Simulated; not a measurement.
# Ti3WC4: symmetry broken, then relaxed

This session takes Ti3WC4 and sets out to relax the cell and break the symmetry and see whether a relaxation comes back.

Program: an electronic-structure code. Level of theory: DFT PBEsol, scalar-relativistic, plane waves, PAW. These are calculated values, not measurements.

## (1) The structure to begin with

The structure is trigonal, space group R-3m (No. 166). The conventional cell has a = 3.069 Å, b = 3.069 Å, c = 30.173 Å, α = 90.00°, β = 90.00°, γ = 120.00°. Around Ti (site symmetry 3m) lie 6 C at 2.16 to 2.18 Å. Around Ti (site symmetry -3m) lie 6 C at 2.17 Å. W (site symmetry -3m) has 6 C at 2.18 Å as nearest neighbours. Around C (site symmetry 3m) lie 6 Ti at 2.16 to 2.17 Å. C (site symmetry 3m) is surrounded by 3 W at 2.18 Å and 3 Ti at 2.18 Å.

As a file:

```xyz
8
Lattice="1.5346 0.8860 10.0578 -1.5346 0.8860 10.0578 0.0000 -1.7720 10.0578" Properties=species:S:1:pos:R:3 pbc="T T T"
Ti    0.0000    0.0000   22.6480
Ti    0.0000    0.0000   15.0867
Ti    0.0000    0.0000    7.5255
W     0.0000    0.0000    0.0000
C     0.0000    0.0000   26.3979
C     0.0000    0.0000   18.8532
C     0.0000    0.0000   11.3202
C     0.0000    0.0000    3.7755
```

Source of the structure: the Materials Project (structure only).

## (2) A first look at the start

Contents of input.yaml:

```yaml
crystal:
  lattice:
    - [1.5346040886, 0.8860040836, 10.0578248456]
    - [-1.5346040886, 0.8860040836, 10.0578248456]
    - [0.0, -1.7720081673, 10.0578248456]
  atoms:
    - { symbol: Ti, position: [0.750592, 0.750592, 0.750592] }
    - { symbol: Ti, position: [0.5, 0.5, 0.5] }
    - { symbol: Ti, position: [0.249408, 0.249408, 0.249408] }
    - { symbol: W, position: [0.0, 0.0, 0.0] }
    - { symbol: C, position: [0.874872, 0.874872, 0.874872] }
    - { symbol: C, position: [0.624828, 0.624828, 0.624828] }
    - { symbol: C, position: [0.375172, 0.375172, 0.375172] }
    - { symbol: C, position: [0.125128, 0.125128, 0.125128] }
basis:
  ecutwfc: 420
kpoints:
  mp_grid: { grid: [6, 6, 6] }
hamiltonian:
  xc: pbesol
scf:
  occupations: { method: gaussian, width: 0.1 }
output:
  forces: true
  stress: true
  eigenvalues: true
```

Run with:

```bash
dft run input.yaml --threads 2 --pin off --max-ram 5120MiB --backend cpu --events-out ev --progress --plain --runs-dir out
```

The program printed (excerpt; [...] marks lines left out):

```text
Warning: RAYON_NUM_THREADS=2 ignored (pool sized by the plan → 2); use --threads N
[...]
Pseudopotentials: kind: paw
Pseudopotential: Ti, paw, valence charge 12, recommended cutoff 420 eV (normal), Ti.paw
Pseudopotential: W, paw, valence charge 14, recommended cutoff 420 eV (normal), W.paw
Pseudopotential: C, paw, valence charge 4, recommended cutoff 420 eV (normal), C.paw
Functional definition: PBEsol
[...]
Crystal: 8 atoms, lattice volume = 82.052 Å³
Basis set: ecut = 420 eV, 1593 PW (Γ), FFT grids on a1−a3, a2−a3, a3, exchange–correlation on 48×48×144 points (8 copies of the dense FFT grid, shifted against one another)
Bands: 41, of which v1, the nominal top of the filled ones, is band 33 counted from 1 (32 counted from 0)
[...]
Entropy (-TS):   -0.010807 eV (-1.351 meV/atom)
Fermi energy:    16.614415 eV
[...]
--- Forces (eV/Å), atoms counted from 1 ---
  atom   1  Ti     0.00000000    -0.00000000     0.20952710
  atom   2  Ti    -0.00000000     0.00000000     0.00000000
  atom   3  Ti     0.00000000     0.00000000    -0.20952710
  atom   4  W     -0.00000000     0.00000000    -0.00000000
  atom   5  C     -0.00000000    -0.00000000     0.14485504
  atom   6  C      0.00000000    -0.00000000     0.21676913
  atom   7  C      0.00000000     0.00000000    -0.21676913
  atom   8  C     -0.00000000     0.00000000    -0.14485504
[...]
--- Stress (GPa, compression-positive) ---
       -8.492501       0.000000       0.000000
        0.000000      -8.492501      -0.000000
        0.000000      -0.000000      -7.970653
  P = ⅓ Tr σ = -8.3186 GPa (-83.186 kbar)
--- Band table (eV; the first three rows and the last of 32) ---
[...]
```

It took 3.3 s on 2 threads of Arm Neoverse V1, shared host; peak memory 0.42 GiB.

Read-out: pressure -8.3 GPa, largest force 0.22 eV/Å, gap on this mesh none (metal). Stress or forces are large, so a loose relaxation on a coarse mesh comes first.

(Part 1 of 4 ends here.)
